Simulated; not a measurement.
# AsPt4: one candidate of a structure search, part 2 of 2

Where does this trial cell of AsPt4 go when cell and atoms are let free?

DFT PBE, scalar-relativistic, plane waves, PAW. Earlier steps stand in the parts before.

### Step 4. Final relaxation

The end of the coarse run is made exact in the group found at a tolerance of 0.06 Å and reduced to its primitive cell.

Input file input.yaml:

```yaml
crystal:
  lattice:
    - [4.6051907697, 0.0, 0.0]
    - [0.0, 4.6051907697, 0.0]
    - [0.0, 0.0, 4.6051907697]
  atoms:
    - { symbol: As, position: [0.0, 0.0, 0.0] }
    - { symbol: Pt, position: [0.5, 0.0, 0.0] }
    - { symbol: Pt, position: [0.0, 0.5, 0.0] }
    - { symbol: Pt, position: [0.0, 0.0, 0.5] }
    - { symbol: Pt, position: [0.5, 0.5, 0.5] }
basis:
  ecutwfc: 420
kpoints:
  mp_grid: { grid: [8, 8, 8] }
hamiltonian:
  xc: pbe
scf:
  occupations: { method: gaussian, width: 0.1 }
output:
  forces: true
  stress: true
  eigenvalues: true
relax:
  adjacent_minimum: "off"
  f_tol: 0.01
  max_steps: 80
  cell: { stress_tol: 0.05 }
```

Command:

```sh
> dft run input.yaml --threads 1 --pin off --max-ram 2560MiB --backend cpu --events-out ev --progress --plain --runs-dir out
```

Standard output (excerpt; [...] marks lines left out):

```text
Warning: RAYON_NUM_THREADS=1 ignored (pool sized by the plan → 1); use --threads N
[...]
Pseudopotentials: kind: paw
Pseudopotential: As, paw, valence charge 15, recommended cutoff 420 eV (normal), As.paw
Pseudopotential: Pt, paw, valence charge 18, recommended cutoff 420 eV (normal), Pt.paw
Functional definition: PBE
[...]
Crystal: 5 atoms, lattice volume = 97.666 Å³
Basis set: ecut = 420 eV, 1935 PW (Γ), exchange–correlation on 64×64×64 points (8 copies of the dense FFT grid, shifted against one another)
Bands: 53, of which v1, the nominal top of the filled ones, is band 44 counted from 1 (43 counted from 0)
Symmetry: 48 space group operations
Space group: Pm-3m (ITA 221), of the structure as read, at distance tolerance 4.6e-5 Å
k-points: 35 of 512
[...]
SCF iter   1: F=—  HF=-54944.515197 eV  |F-HF|=—  |Δ(HF+E_count)|=         —  Δρ=6.37e-3  dr2=8.83e-2  ethr=1.77e-3  ⟨swp⟩=5.8  Hψ=6643  notcnv=0  defer=12
[...]
  atom   4  Pt     0.00000000    -0.00000000     0.00000000
  atom   5  Pt     0.00000000    -0.00000000    -0.00000000
[...]
--- Stress (GPa, compression-positive) ---
       -0.008070      -0.000000       0.000000
       -0.000000      -0.008070       0.000000
       -0.000000       0.000000      -0.008070
  P = ⅓ Tr σ = -0.0081 GPa (-0.081 kbar)
--- Band table (eV; the first three rows and the last of 35) ---
[...]
--- Relaxed structure (1 steps of the walk, 1 accepted, 1 SCFs on fresh bases) ---
  F+E_penalty+E_count = -54944.50778664 eV   max|allowed force component| = 1.334e-28 eV/Å   (the final SCF, on the basis selected at the relaxed cell)
  cell:  # Å, volume = 97.6659 Å³
    - [4.6051907697, 0.0, 0.0]
    - [0.0, 4.6051907697, 0.0]
    - [0.0, 0.0, 4.6051907697]
  atoms:
    - { symbol: As, position: [0.0, 0.0, 0.0] }
    - { symbol: Pt, position: [0.49999999999999994, 0.0, 0.0] }
    - { symbol: Pt, position: [0.0, 0.49999999999999994, 0.0] }
    - { symbol: Pt, position: [0.0, 0.0, 0.49999999999999994] }
    - { symbol: Pt, position: [0.49999999999999994, 0.49999999999999994, 0.49999999999999994] }
```

It took 26 s on 1 thread of Intel Xeon at 2.70GHz, shared host; peak memory 0.47 GiB.

The steps of the relaxation:

```csv
step,E - E(step 1) (eV/cell),largest force component (eV/Å),pressure (GPa),volume (Å³)
1,0.0000,0.0000,-0.01,97.67
2,0.0000,0.0000,-0.01,97.67
```

Step 1 is the start. Step 2 repeats the geometry before it on a plane-wave basis chosen anew for that cell, so its energy need not be comparable with the rows above.

|  | before | after | change |
| --- | --- | --- | --- |
| a (Å) | 4.605 | 4.605 | 0.0 % |
| b (Å) | 4.605 | 4.605 | 0.0 % |
| c (Å) | 4.605 | 4.605 | 0.0 % |
| volume (Å³/atom) | 19.53 | 19.53 | 0.0 % |
| shortest distance (Å) | 2.303 | 2.303 | 0.0 % |
| space group (0.01 Å) | Pm-3m | Pm-3m | same |

The run keeps the 48 symmetry operations of the start, so it could not have lowered the symmetry.

### Step 5. A run with other settings

Changes to input.yaml since step 4:

```diff
@@ -13,2 +13,3 @@
   ecutwfc: 420
+  ecutrho_ratio: 2
 kpoints:
@@ -19,10 +20,6 @@
   occupations: { method: gaussian, width: 0.1 }
+  max_iter: 75
 output:
   forces: true
+  eigenvalues: true
   stress: true
-  eigenvalues: true
-relax:
-  adjacent_minimum: "off"
-  f_tol: 0.01
-  max_steps: 80
-  cell: { stress_tol: 0.05 }
```

Command:

```sh
> dft run input.yaml --threads 1 --pin off --max-ram 2560MiB --backend cpu --events-out ev --progress --plain --runs-dir out
```

Standard output (excerpt; [...] marks lines left out):

```text
Warning: basis.ecutrho_ratio = 2 (ecutrho = 840 eV) is below the records' recommended 1680 eV
settings of this run that can trade accuracy for cost: basis.ecutrho_ratio < 4. Do not mix this run's numbers with those of runs without the same settings; the input reference describes each key
Warning: RAYON_NUM_THREADS=1 ignored (pool sized by the plan → 1); use --threads N
[...]
[... 4 set-up lines as earlier in the session ...]
[...]
Crystal: 5 atoms, lattice volume = 97.666 Å³
Basis set: ecut = 420 eV, 1935 PW (Γ), exchange–correlation on 60×60×60 points (8 copies of the dense FFT grid, shifted against one another)
Bands: 53, of which v1, the nominal top of the filled ones, is band 44 counted from 1 (43 counted from 0)
[... 1 set-up line as earlier in the session ...]
[...]
SCF converged after 8 iterations
Free energy (F): -54944.508344 eV
[...]
E sigma→0 (E₀):  -54944.489944 eV
Entropy (-TS):   -0.036799 eV (-7.360 meV/atom)
Fermi energy:    15.244182 eV
[...]
--- Forces (eV/Å), atoms counted from 1 ---
  atom   1  As    -0.00000000    -0.00000000     0.00000000
  atom   2  Pt     0.00000000    -0.00000000     0.00000000
  atom   3  Pt     0.00000000    -0.00000000     0.00000000
  atom   4  Pt     0.00000000     0.00000000     0.00000000
  atom   5  Pt     0.00000000    -0.00000000     0.00000000
[...]
--- Stress (GPa, compression-positive) ---
        0.009936      -0.000000       0.000000
       -0.000000       0.009936       0.000000
       -0.000000       0.000000       0.009936
  P = ⅓ Tr σ = 0.0099 GPa (0.099 kbar)
--- Band table (eV; the first three rows and the last of 35) ---
[...]
settings of this run that can trade accuracy for cost: basis.ecutrho_ratio < 4. Do not mix this run's numbers with those of runs without the same settings; the input reference describes each key
```

Wall time 17 s (1 thread of Intel Xeon at 2.70GHz, shared host); peak memory 0.46 GiB.

### Step 6. Checking the result

This run ends as converged, with warnings (cutoff below recommended). Its log warns: «basis.ecutrho_ratio = 2 (ecutrho = 840 eV) is below the records' recommended 1680 eV»

Look at the input: basis.ecutrho_ratio is 2. The risk: density grid too coarse. No harm here: the energy lies within 1 meV an atom of the sound run's.

The way back: delete basis.ecutrho_ratio (the default then holds).

```csv
run,ending,energy change,pressure (GPa),gap (eV),force (eV/Å),cycles,time
step 4,converged,0,0.0,0.00,0.00,-,26 s
altered,converged,-0.1 meV/atom,0.0,0.00,0.00,8,17 s
```

Changing the numerical grids leaves the energy as it was (-0.1 meV/atom).

### Step 7. Outcome

This closing draws on all 2 parts. Changes of volume or cell count from the first structure of part 1.

| quantity | value |
| --- | --- |
| symmetry at the end (tolerance 0.05 Å) | space group Pm-3m (No. 221) |
| conventional cell | a = 4.605 Å, b = 4.605 Å, c = 4.605 Å, α = 90.00°, β = 90.00°, γ = 90.00° |
| volume | 19.53 Å³/atom |
| energy over the elements | +0.74 eV/atom |
| gap on the mesh | none (metal) |

The space group Pm-3m (No. 221) is kept, and the volume per atom grows by 13.0 % from the first guess. The formation energy is positive, so the separate elements lie lower. No finished test with a distortion of lower symmetry is shown, so the end may be a saddle point. Spin-orbit coupling is left out for Pt.
